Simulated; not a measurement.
# Ti4O5: how settings move the results, part 2 of 4

Aim, for Ti4O5: relax the cell with several choices of k mesh.

DFT PBE, scalar-relativistic, plane waves, PAW. The steps go on from the part before.

**4. Relaxing with k mesh 2×2×2**

input.yaml

```yaml
crystal:
  lattice:
    - [-3.3061679222, 3.3061679222, 2.0752854791]
    - [3.3061679222, -3.3061679222, 2.0752854791]
    - [3.3061679222, 3.3061679222, -2.0752854791]
  atoms:
    - { symbol: Ti, position: [0.6086975175, 0.2165475175, 0.825245035] }
    - { symbol: Ti, position: [0.2165475175, 0.3913024825, 0.60785] }
    - { symbol: Ti, position: [0.7834524825, 0.6086975175, 0.39215] }
    - { symbol: Ti, position: [0.3913024825, 0.7834524825, 0.174754965] }
    - { symbol: O, position: [0.908870145, 0.3107496375, 0.2196197825] }
    - { symbol: O, position: [0.3107496375, 0.091129855, 0.4018794925] }
    - { symbol: O, position: [0.6892503625, 0.908870145, 0.5981205075] }
    - { symbol: O, position: [0.091129855, 0.6892503625, 0.7803802175] }
    - { symbol: O, position: [0.5, 0.5, 0.0] }
basis:
  ecutwfc: 420
kpoints:
  mp_grid: { grid: [2, 2, 2] }
hamiltonian:
  xc: pbe
scf:
  occupations: { method: gaussian, width: 0.1 }
output:
  forces: true
  stress: true
  eigenvalues: true
relax:
  adjacent_minimum: "off"
  f_tol: 0.01
  max_steps: 60
  cell: { stress_tol: 0.05 }
```

Command:

```console
> dft run input.yaml --threads 2 --pin off --max-ram 5120MiB --backend cpu --events-out ev --progress --plain --runs-dir out
```

Output:

```text
Warning: RAYON_NUM_THREADS=2 ignored (pool sized by the plan → 2); use --threads N
Engine: dft, x86_64-unknown-linux-gnu
Pseudopotentials: kind: paw
Pseudopotential: Ti, paw, valence charge 12, recommended cutoff 420 eV (normal), Ti.paw
Pseudopotential: O, paw, valence charge 6, recommended cutoff 420 eV (normal), O.paw
Functional definition: PBE
  parameter kappa = 0.804
  parameter beta = 0.06672455060314922
  exchange = pbe_x(kappa = kappa, mu = beta*pi^2/3)
  correlation = pbe_c(beta = beta)
Crystal: 9 atoms, lattice volume = 90.738 Å³
Basis set: ecut = 420 eV, 1759 PW (Γ), exchange–correlation on 72×72×72 points (8 copies of the dense FFT grid, shifted against one another)
Bands: 48, of which v1, the nominal top of the filled ones, is band 39 counted from 1 (38 counted from 0)
Symmetry: 8 space group operations
Space group: I4/m (ITA 87), of the structure as read, at distance tolerance 4.5e-5 Å
k-points: 4 of 8
Non-local potential: Ti, projectors of the file, l = 0: 3, l = 1: 2, l = 2: 3, l = 3: 1
Non-local potential: O, projectors of the file, l = 0: 2, l = 1: 2, l = 2: 1
PAW form: soft (Blöchl's): semilocal exchange-correlation on the pseudo side does not see the compensation charge
PAW one-centre angular grid: Ti, 590 points (default); XC on 64 Gauss nodes
PAW one-centre angular grid: O, 110 points (default); XC on 64 Gauss nodes
Initial density: superposition of atomic densities (neutral atoms: chi_scale 0, normalization atom), corrected by the library's trained network
Initial wavefunctions: pseudopotential atomic-orbital guess
Functional: x = pbe(κ = 0.804, μ = 0.2195149727645171), c = pbe(β = 0.06672455060314922)
SCF iter   1: F=—  HF=-12847.233685 eV  |F-HF|=—  |Δ(HF+E_count)|=         —  Δρ=1.34e-2  dr2=9.89e-2  ethr=1.77e-3  ⟨swp⟩=4.0  Hψ=716  notcnv=0
preconditioner: auto → LDOS  [metal: Δε(μ)=0.064 eV  Ē_g=10.051 eV  σ=0.100 eV  W_gap=0.34  n_scr=32 (ndim 8)  ℏωp=26.4 eV  f_vac=0.028  D(μ)=12.67/eV (n_scr^D=206)  β→1.0]
SCF iter   2: F=—  HF=-12847.210844 eV  |F-HF|=—  |Δ(HF+E_count)|=   2.28e-2  Δρ=6.19e-3  dr2=1.50e-2  ethr=1.27e-4  ⟨swp⟩=3.0  Hψ=409  notcnv=0  defer=2
SCF iter   3: F=—  HF=-12847.206125 eV  |F-HF|=—  |Δ(HF+E_count)|=   4.72e-3  Δρ=1.58e-3  dr2=2.59e-3  ethr=1.93e-5  ⟨swp⟩=2.0  Hψ=338  notcnv=0  defer=2
SCF iter   4: F=—  HF=-12847.205762 eV  |F-HF|=—  |Δ(HF+E_count)|=   3.63e-4  Δρ=6.81e-4  dr2=3.94e-4  ethr=3.32e-6  ⟨swp⟩=2.2  Hψ=273  notcnv=0  defer=2
SCF iter   5: F=—  HF=-12847.205656 eV  |F-HF|=—  |Δ(HF+E_count)|=   1.06e-4  Δρ=1.52e-4  dr2=1.97e-5  ethr=5.05e-7  ⟨swp⟩=2.5  Hψ=377  notcnv=0  defer=2
SCF iter   6: F=—  HF=-12847.205645 eV  |F-HF|=—  |Δ(HF+E_count)|=   1.09e-5  Δρ=3.84e-5  dr2=1.32e-6  ethr=2.53e-8  ⟨swp⟩=2.0  Hψ=287  notcnv=0  defer=1
SCF iter   7: F=—  HF=-12847.205645 eV  |F-HF|=—  |Δ(HF+E_count)|=   4.69e-8  Δρ=1.89e-5  dr2=2.98e-7  ethr=1.69e-9  ⟨swp⟩=2.0  Hψ=333  notcnv=0  defer=1
SCF iter   8: F=-12847.205645 eV  HF=-12847.205645 eV  |F-HF|=4.04e-8  |Δ(HF+E_count)|=   1.03e-8  Δρ=7.57e-6  dr2=5.22e-8  ethr=1.28e-10  ⟨swp⟩=9.8  Hψ=728  notcnv=0
SCF 1 converged in 8 iterations: F = -12847.205645 eV  dr2 = 5.22e-8
relax step   1: F+E_penalty+E_count = -12847.20564486 eV  Δ(F+E_penalty+E_count) = +0.000e0 eV  max|allowed force component| = 4.668e-1 eV/Å  Δτ_max = 0.0000 Å  P = +3.880 GPa  Ω = 90.738 Å³  (8 SCF iters, dr2 threshold 1.00e-7 eV, accepted)
Crystal: 9 atoms, lattice volume = 92.058 Å³
Basis set: ecut = 420 eV, 1783 PW (Γ), exchange–correlation on 72×72×72 points (8 copies of the dense FFT grid, shifted against one another)
Initial density: handed on by an earlier stage of this run
Initial wavefunctions: those handed on with the density
iter 1 solved again at ethr=7.07e-6 eV; its pass at ethr=3.10e-3 eV (dr2=5.52e-3 eV) is discarded
SCF iter   1: F=—  HF=-12847.307690 eV  |F-HF|=—  |Δ(HF+E_count)|=         —  Δρ=3.41e-3  dr2=5.37e-3  ethr=7.07e-6  ⟨swp⟩=2.2  Hψ=1032  notcnv=0
preconditioner: auto → LDOS  [metal: Δε(μ)=0.035 eV  Ē_g=9.985 eV  σ=0.100 eV  W_gap=0.19  n_scr=32 (ndim 8)  ℏωp=26.2 eV  f_vac=0.030  D(μ)=12.18/eV (n_scr^D=166)  β→1.0]
SCF iter   2: F=—  HF=-12847.306677 eV  |F-HF|=—  |Δ(HF+E_count)|=   1.01e-3  Δρ=9.55e-4  dr2=4.92e-4  ethr=6.88e-6  ⟨swp⟩=2.0  Hψ=329  notcnv=0
SCF iter   3: F=—  HF=-12847.306603 eV  |F-HF|=—  |Δ(HF+E_count)|=   7.39e-5  Δρ=3.44e-4  dr2=1.16e-4  ethr=6.30e-7  ⟨swp⟩=2.0  Hψ=336  notcnv=0
SCF iter   4: F=—  HF=-12847.306568 eV  |F-HF|=—  |Δ(HF+E_count)|=   3.53e-5  Δρ=1.14e-4  dr2=1.31e-5  ethr=1.49e-7  ⟨swp⟩=2.0  Hψ=333  notcnv=0
SCF iter   5: F=—  HF=-12847.306567 eV  |F-HF|=—  |Δ(HF+E_count)|=   7.63e-7  Δρ=4.68e-5  dr2=2.38e-6  ethr=1.68e-8  ⟨swp⟩=2.0  Hψ=264  notcnv=0
SCF iter   6: F=-12847.306566 eV  HF=-12847.306567 eV  |F-HF|=1.44e-7  |Δ(HF+E_count)|=   3.40e-7  Δρ=1.41e-5  dr2=1.82e-7  ethr=1.15e-9  ⟨swp⟩=7.2  Hψ=807  notcnv=0
SCF 2 converged in 6 iterations: F = -12847.306566 eV  dr2 = 1.82e-7
relax step   2: F+E_penalty+E_count = -12847.30656644 eV  Δ(F+E_penalty+E_count) = -1.009e-1 eV  max|allowed force component| = 2.905e-1 eV/Å  Δτ_max = 0.0175 Å  P = +0.819 GPa  Ω = 92.058 Å³  energy of the carried Pulay correction = -5.514e-3 eV  (6 SCF iters, dr2 threshold 9.00e-7 eV, accepted)
Crystal: 9 atoms, lattice volume = 92.566 Å³
Basis set: ecut = 420 eV, 1851 PW (Γ), exchange–correlation on 72×72×72 points (8 copies of the dense FFT grid, shifted against one another)
iter 1 solved again at ethr=2.66e-5 eV; its pass at ethr=3.10e-3 eV (dr2=2.08e-2 eV) is discarded
SCF iter   1: F=—  HF=-12847.380575 eV  |F-HF|=—  |Δ(HF+E_count)|=         —  Δρ=7.26e-3  dr2=2.16e-2  ethr=2.66e-5  ⟨swp⟩=3.0  Hψ=1001  notcnv=0
preconditioner: auto → LDOS  [metal: Δε(μ)=0.028 eV  Ē_g=10.041 eV  σ=0.100 eV  W_gap=0.16  n_scr=36 (ndim 8)  ℏωp=26.2 eV  f_vac=0.031  D(μ)=9.75/eV (n_scr^D=142)  β→1.0]
SCF iter   2: F=—  HF=-12847.375250 eV  |F-HF|=—  |Δ(HF+E_count)|=   5.32e-3  Δρ=2.19e-3  dr2=2.56e-3  ethr=2.66e-5  ⟨swp⟩=2.0  Hψ=329  notcnv=0
SCF iter   3: F=—  HF=-12847.374509 eV  |F-HF|=—  |Δ(HF+E_count)|=   7.41e-4  Δρ=5.83e-4  dr2=2.38e-4  ethr=3.28e-6  ⟨swp⟩=2.0  Hψ=340  notcnv=0
SCF iter   4: F=—  HF=-12847.374429 eV  |F-HF|=—  |Δ(HF+E_count)|=   8.01e-5  Δρ=1.22e-4  dr2=9.63e-6  ethr=3.06e-7  ⟨swp⟩=2.0  Hψ=332  notcnv=0
SCF iter   5: F=—  HF=-12847.374431 eV  |F-HF|=—  |Δ(HF+E_count)|=   1.76e-6  Δρ=4.45e-5  dr2=1.77e-6  ethr=1.15e-9  ⟨swp⟩=10.0  Hψ=916  notcnv=0
SCF iter   6: F=-12847.374431 eV  HF=-12847.374431 eV  |F-HF|=4.19e-8  |Δ(HF+E_count)|=   1.36e-7  Δρ=1.23e-5  dr2=1.08e-7  ethr=1.15e-9  ⟨swp⟩=6.0  Hψ=725  notcnv=0
the search or the solves at the SCF's close seem to have found levels that the self-consistency loop had missed (the run counts 1). By its estimate they hold under 1e-12 electrons; where the run keeps them, the occupations were computed again with them
SCF 3 converged in 6 iterations: F = -12847.374431 eV  dr2 = 1.08e-7
relax step   3: F+E_penalty+E_count = -12847.37443070 eV  Δ(F+E_penalty+E_count) = -6.786e-2 eV  max|allowed force component| = 1.280e-1 eV/Å  Δτ_max = 0.0268 Å  P = +0.794 GPa  Ω = 92.566 Å³  energy of the carried Pulay correction = -7.615e-3 eV  (6 SCF iters, dr2 threshold 9.00e-7 eV, accepted)
[... from here on, the SCF cycles and remarks between the steps are left out ...]
relax step   4: F+E_penalty+E_count = -12847.38210964 eV  Δ(F+E_penalty+E_count) = -7.679e-3 eV  max|allowed force component| = 3.739e-2 eV/Å  Δτ_max = 0.0134 Å  P = -0.285 GPa  Ω = 92.767 Å³  energy of the carried Pulay correction = -8.441e-3 eV  (5 SCF iters, dr2 threshold 9.00e-7 eV, accepted)
relax step   5: F+E_penalty+E_count = -12847.38319750 eV  Δ(F+E_penalty+E_count) = -1.088e-3 eV  max|allowed force component| = 3.556e-2 eV/Å  Δτ_max = 0.0026 Å  P = -0.069 GPa  Ω = 92.671 Å³  energy of the carried Pulay correction = -8.047e-3 eV  (4 SCF iters, dr2 threshold 7.82e-7 eV, accepted)
relax step   6: F+E_penalty+E_count = -12847.38831149 eV  Δ(F+E_penalty+E_count) = -5.114e-3 eV  max|allowed force component| = 7.653e-2 eV/Å  Δτ_max = 0.0137 Å  P = +0.342 GPa  Ω = 92.395 Å³  energy of the carried Pulay correction = -6.908e-3 eV  (6 SCF iters, dr2 threshold 7.90e-8 eV, accepted)
relax step   7: F+E_penalty+E_count = -12847.43417396 eV  Δ(F+E_penalty+E_count) = -4.586e-2 eV  max|allowed force component| = 2.702e-1 eV/Å  Δτ_max = 0.0329 Å  P = +0.704 GPa  Ω = 91.853 Å³  energy of the carried Pulay correction = -4.665e-3 eV  (6 SCF iters, dr2 threshold 9.00e-7 eV, accepted)
relax step   8: F+E_penalty+E_count = -12847.39289545 eV  Δ(F+E_penalty+E_count) = +4.128e-2 eV  max|allowed force component| = 4.621e-1 eV/Å  Δτ_max = 0.1192 Å  P = +1.570 GPa  Ω = 89.754 Å³  energy of the carried Pulay correction = +4.162e-3 eV  (7 SCF iters, dr2 threshold 9.00e-7 eV, rejected (line search))
relax step   9: F+E_penalty+E_count = -12847.50118713 eV  Δ(F+E_penalty+E_count) = -6.701e-2 eV  max|allowed force component| = 1.065e-1 eV/Å  Δτ_max = 0.0438 Å  P = +0.324 GPa  Ω = 91.226 Å³  energy of the carried Pulay correction = -2.047e-3 eV  (11 SCF iters, accepted)
relax step  10: F+E_penalty+E_count = -12847.50639631 eV  Δ(F+E_penalty+E_count) = -5.209e-3 eV  max|allowed force component| = 1.168e-1 eV/Å  Δτ_max = 0.0220 Å  P = -0.071 GPa  Ω = 91.080 Å³  energy of the carried Pulay correction = -1.436e-3 eV  (7 SCF iters, dr2 threshold 9.00e-7 eV, accepted)
relax step  11: F+E_penalty+E_count = -12847.50799820 eV  Δ(F+E_penalty+E_count) = -1.602e-3 eV  max|allowed force component| = 4.896e-2 eV/Å  Δτ_max = 0.0120 Å  P = -0.080 GPa  Ω = 91.120 Å³  energy of the carried Pulay correction = -1.605e-3 eV  (5 SCF iters, dr2 threshold 8.52e-7 eV, accepted)
relax step  12: F+E_penalty+E_count = -12847.50857878 eV  Δ(F+E_penalty+E_count) = -5.806e-4 eV  max|allowed force component| = 3.032e-3 eV/Å  Δτ_max = 0.0035 Å  P = -0.022 GPa  Ω = 91.106 Å³  energy of the carried Pulay correction = -1.545e-3 eV  (6 SCF iters, dr2 threshold 1.50e-7 eV, accepted)
relax step  13: F+E_penalty+E_count = -12847.51266964 eV  Δ(F+E_penalty+E_count) = -4.091e-3 eV  max|allowed force component| = 3.208e-3 eV/Å  Δτ_max = 0.0000 Å  P = +0.037 GPa  Ω = 91.106 Å³  stress off target by 1.45e-1 GPa  SCF on the basis re-selected at this cell (its energy is not comparable with the rows above)  (7 SCF iters)
relax step  14: F+E_penalty+E_count = -12847.51259229 eV  Δ(F+E_penalty+E_count) = +7.735e-5 eV  max|allowed force component| = 1.474e-3 eV/Å  Δτ_max = 0.0003 Å  P = -0.011 GPa  Ω = 91.132 Å³  energy of the carried Pulay correction = -1.098e-4 eV  (4 SCF iters, dr2 threshold 5.27e-8 eV, accepted)
iter 1 solved again at ethr=1.91e-8 eV; its pass at ethr=3.10e-3 eV (dr2=1.49e-5 eV) is discarded
SCF iter   1: F=—  HF=-12847.512577 eV  |F-HF|=—  |Δ(HF+E_count)|=         —  Δρ=7.17e-6  dr2=3.13e-8  ethr=1.91e-8  ⟨swp⟩=5.0  Hψ=1326  notcnv=0
preconditioner: auto → Resta (q_TF=auto, 2.658 Å⁻¹)  ε∞=7.9  [insulator: Δε(μ)=0.399 eV  Ē_g=10.026 eV  σ=0.100 eV  W_gap=0.99  n_scr=36 (ndim 8)  ℏωp=26.4 eV  f_vac=0.023  D(μ)=0.16/eV (n_scr^D=0)  ε∞_Penn≈7.9]
SCF iter   2: F=—  HF=-12847.512592 eV  |F-HF|=—  |Δ(HF+E_count)|=   1.51e-5  Δρ=4.29e-6  dr2=1.42e-8  ethr=4.01e-11  ⟨swp⟩=2.5  Hψ=355  notcnv=0
SCF iter   3: F=—  HF=-12847.512592 eV  |F-HF|=—  |Δ(HF+E_count)|=   6.36e-9  Δρ=2.85e-6  dr2=7.96e-9  ethr=1.82e-11  ⟨swp⟩=2.0  Hψ=284  notcnv=0
SCF iter   4: F=—  HF=-12847.512592 eV  |F-HF|=—  |Δ(HF+E_count)|=  1.44e-10  Δρ=8.34e-7  dr2=5.24e-10  ethr=1.02e-11  ⟨swp⟩=2.0  Hψ=273  notcnv=0
SCF iter   5: F=—  HF=-12847.512592 eV  |F-HF|=—  |Δ(HF+E_count)|=  4.27e-10  Δρ=3.77e-7  dr2=1.42e-10  ethr=1.00e-12  ⟨swp⟩=2.0  Hψ=274  notcnv=0
SCF iter   6: F=-12847.512592 eV  HF=-12847.512592 eV  |F-HF|=1.27e-11  |Δ(HF+E_count)|=  5.64e-11  Δρ=2.37e-7  dr2=3.69e-11  ethr=1.00e-12  ⟨swp⟩=6.5  Hψ=696  notcnv=0
SCF 15 converged in 6 iterations: F = -12847.512592 eV  dr2 = 3.69e-11
relax step  15: F+E_penalty+E_count = -12847.51259229 eV  Δ(F+E_penalty+E_count) = -5.708e-9 eV  max|allowed force component| = 1.465e-3 eV/Å  Δτ_max = 0.0000 Å  P = -0.010 GPa  Ω = 91.132 Å³  stress off target by 1.34e-2 GPa  SCF on the basis re-selected at this cell (its energy is not comparable with the rows above)  (6 SCF iters)
basis re-selected at this cell: Δ(F+E_penalty+E_count) = -5.708e-9 eV, ΔP = +0.001 GPa vs the last step (what re-selecting the basis moved, of the pressure what is left beyond the Pulay correction that the steps carried, after the strain that the cell walked since its last selection, with what the two solves' SCF thresholds leave and, on support functions, any second-order correction that the steps lacked; it is no measure of the basis error at this ecutwfc). This SCF's stress stands 1.34e-2 GPa from its target on what of the cell is left free (relax.cell.stress_tol is 5.00e-2 GPa) and its largest allowed force component is 1.46e-3 eV/Å (relax.f_tol is 1.00e-2 eV/Å): within both
SCF converged after 6 iterations
Free energy (F): -12847.512592 eV
Harris-Foulkes:  -12847.512592 eV  (|F-HF|=1.27e-11)
Internal energy: -12847.511816 eV  (E = F + TS)
E sigma→0 (E₀):  -12847.512204 eV
Entropy (-TS):   -0.000776 eV (-0.086 meV/atom)
Fermi energy:    15.047912 eV
--- Per-component energies (eV) ---
  E_band       = -524.938057
  E_kinetic    = 1978.530090
  E_local      = -4550.397959  (includes V_loc(G=0)·N_el)
  E_nonlocal   = 270.918673
  E_hartree    = 1801.969529
  E_xc         = -764.099822
  E_vxc        = -966.198559  (∫ρ·V_xc dr)
  E_paw        = -4981.221177  (= ΣΔE_a)
  E_vpaw       = -861.742145  (= ΣTr[D̂ρ^β])
  E_aug_tail   = 0.012796  (compensation charges beyond the density's cutoff)
  E_ewald      = -6603.223946
  E_smearing   = -0.000776  (= −TS)
  E_closure    = -0.000000  (closes the sum)
  Σ components = -12847.512592   (vs F -12847.512592, Δ=0.00e0)
--- Forces (eV/Å), atoms counted from 1 ---
  atom   1  Ti     0.00129101     0.00012260     0.00000000
  atom   2  Ti    -0.00012260     0.00129101     0.00000000
  atom   3  Ti     0.00012260    -0.00129101    -0.00000000
  atom   4  Ti    -0.00129101    -0.00012260    -0.00000000
  atom   5  O      0.00057653     0.00146492     0.00000000
  atom   6  O     -0.00146492     0.00057653    -0.00000000
  atom   7  O      0.00146492    -0.00057653     0.00000000
  atom   8  O     -0.00057653    -0.00146492    -0.00000000
  atom   9  O     -0.00000000     0.00000000     0.00000000
  max |Σ_I F_I| component: 3.47e-18 eV/Å
--- Stress (GPa, compression-positive) ---
       -0.013404       0.000000       0.000000
       -0.000000      -0.013404       0.000000
        0.000000       0.000000      -0.003092
  P = ⅓ Tr σ = -0.0100 GPa (-0.100 kbar)
--- Band table (eV) ---
  k-point 0: bands = ["-43.0928", "-42.9813", "-42.9813", "-42.9721", "-19.5833", "-19.5821", "-19.4919", "-19.4919", "-19.4662", "-19.4307", "-19.4307", "-19.2529", "-19.2187", "-19.1802", "-19.0938", "-19.0938", "-6.5005", "-5.6190", "-5.6190", "-5.4354", "-4.7053", "7.4856", "7.5657", "7.5657", "7.5842", "8.2927", "8.4531", "8.4531", "8.4854", "8.6911", "8.6911", "9.1755", "9.5477", "10.4779", "10.4779", "10.5769", "14.2025", "14.2025", "14.4897", "14.5373", "14.8563", "15.6410", "15.6410", "15.9118", "15.9410", "15.9410", "16.0104", "16.3010"]
  k-point 1: bands = ["-43.0524", "-43.0336", "-42.9725", "-42.9692", "-19.5909", "-19.5785", "-19.5391", "-19.4962", "-19.4035", "-19.3441", "-19.3261", "-19.3000", "-19.2831", "-19.2049", "-19.1736", "-19.0840", "-6.0384", "-5.8214", "-5.6790", "-5.5920", "-4.7695", "7.4085", "7.6754", "7.8106", "7.9258", "8.1031", "8.3920", "8.4168", "8.5748", "8.7061", "9.2260", "9.4811", "9.6990", "9.7670", "10.0107", "10.1163", "12.5878", "13.9080", "14.7114", "14.8197", "14.8316", "15.6433", "16.0241", "16.0575", "16.1123", "16.6342", "16.6905", "16.7308"]
  k-point 2: bands = ["-43.0325", "-43.0117", "-43.0001", "-42.9800", "-19.7653", "-19.6571", "-19.6317", "-19.5288", "-19.4535", "-19.3843", "-19.2576", "-19.2407", "-19.1875", "-19.1826", "-19.1250", "-19.1214", "-5.4826", "-5.4210", "-5.1860", "-5.1764", "-4.7442", "6.1233", "6.7309", "6.8422", "7.2385", "7.5157", "7.9159", "7.9831", "7.9835", "8.1252", "8.4681", "8.6107", "8.9693", "9.0579", "9.4025", "10.7572", "14.1140", "15.2549", "15.6485", "15.8159", "15.9179", "16.1159", "16.2405", "16.3186", "16.4333", "16.4482", "16.6210", "16.8324"]
  k-point 3: bands = ["-43.0208", "-43.0208", "-43.0023", "-42.9843", "-19.6541", "-19.5382", "-19.5147", "-19.4073", "-19.4073", "-19.3534", "-19.3467", "-19.3467", "-19.2477", "-19.2477", "-19.1355", "-19.1273", "-5.7994", "-5.7994", "-5.7918", "-5.6556", "-4.8345", "7.2593", "7.2593", "7.4990", "7.5299", "7.9069", "9.0728", "9.1832", "9.1832", "9.2225", "9.3789", "9.3789", "9.6253", "9.6253", "9.9099", "9.9158", "12.4402", "13.2571", "13.5734", "14.3792", "14.3792", "16.4924", "16.5232", "16.5232", "16.6458", "16.6519", "16.8705", "16.8705"]
--- Relaxed structure (13 steps of the walk, 12 accepted, 2 SCFs on fresh bases) ---
  F+E_penalty+E_count = -12847.51259229 eV   max|allowed force component| = 1.465e-3 eV/Å   (the final SCF, on the basis selected at the relaxed cell)
  cell:  # Å, volume = 91.1315 Å³
    - [-3.3439741595468364, 3.3439741595468364, 2.037430433179092]
    - [3.3439741595468364, -3.3439741595468364, 2.037430433179092]
    - [3.3439741595468364, 3.3439741595468364, -2.037430433179092]
  atoms:
    - { symbol: Ti, position: [0.5950768948254304, 0.2108057120380264, 0.8058826068634568] }
    - { symbol: Ti, position: [0.2108057120380264, 0.4049231051745696, 0.615728817212596] }
    - { symbol: Ti, position: [0.7891942879619736, 0.5950768948254304, 0.3842711827874039] }
    - { symbol: Ti, position: [0.40492310517456964, 0.7891942879619736, 0.1941173931365432] }
    - { symbol: O, position: [0.9035074534060876, 0.29677111474087364, 0.2002785681469615] }
    - { symbol: O, position: [0.29677111474087386, 0.09649254659391222, 0.3932636613347861] }
    - { symbol: O, position: [0.7032288852591264, 0.9035074534060878, 0.606736338665214] }
    - { symbol: O, position: [0.09649254659391225, 0.7032288852591262, 0.7997214318530383] }
    - { symbol: O, position: [0.5, 0.5, -6.103200918363801e-20] }
```

It took 34 s on 2 threads of Intel Xeon at 2.50GHz (Skylake/Cascade Lake), shared host; peak memory 0.39 GiB.

Step by step:

| step | E - E(step 1) (eV/cell) | largest force component (eV/Å) | pressure (GPa) | volume (Å³) |
| --- | --- | --- | --- | --- |
| 1 | 0.0000 | 0.4668 | 3.88 | 90.74 |
| 2 | -0.1009 | 0.2905 | 0.82 | 92.06 |
| 3 | -0.1688 | 0.1280 | 0.79 | 92.57 |
| 4 | -0.1765 | 0.0374 | -0.28 | 92.77 |
| 5 | -0.1776 | 0.0356 | -0.07 | 92.67 |
| 6 | -0.1827 | 0.0765 | 0.34 | 92.39 |
| 7 | -0.2285 | 0.2702 | 0.70 | 91.85 |
| 8 | -0.1873 | 0.4621 | 1.57 | 89.75 |
| 9 | -0.2955 | 0.1065 | 0.32 | 91.23 |
| 10 | -0.3008 | 0.1168 | -0.07 | 91.08 |
| 11 | -0.3024 | 0.0490 | -0.08 | 91.12 |
| 12 | -0.3029 | 0.0030 | -0.02 | 91.11 |
| 13 | -0.3070 | 0.0032 | 0.04 | 91.11 |
| 14 | -0.3069 | 0.0015 | -0.01 | 91.13 |
| 15 | -0.3069 | 0.0015 | -0.01 | 91.13 |

Step 1 is the start. Steps 13, 15 each repeat the geometry before them on a plane-wave basis chosen anew, so the energy can jump there without any move. Step 8 was tried and not accepted.

Lengths and angles in the start's conventional setting:

|  | before | after | change |
| --- | --- | --- | --- |
| a (Å) | 6.612 | 6.688 | +1.1 % |
| b (Å) | 6.612 | 6.688 | +1.1 % |
| c (Å) | 4.151 | 4.075 | -1.8 % |
| volume (Å³/atom) | 10.08 | 10.13 | +0.4 % |
| shortest distance (Å) | 2.007 | 2.036 | +1.4 % |
| space group (0.01 Å) | I4/m | I4/m | same |

The run keeps the 8 symmetry operations of the start, so it could not have lowered the symmetry.

Read-out: -1427.5014 eV/atom at zero smearing, volume 10.13 Å³/atom and no gap on the mesh.

(Part 2 of 4 ends here.)
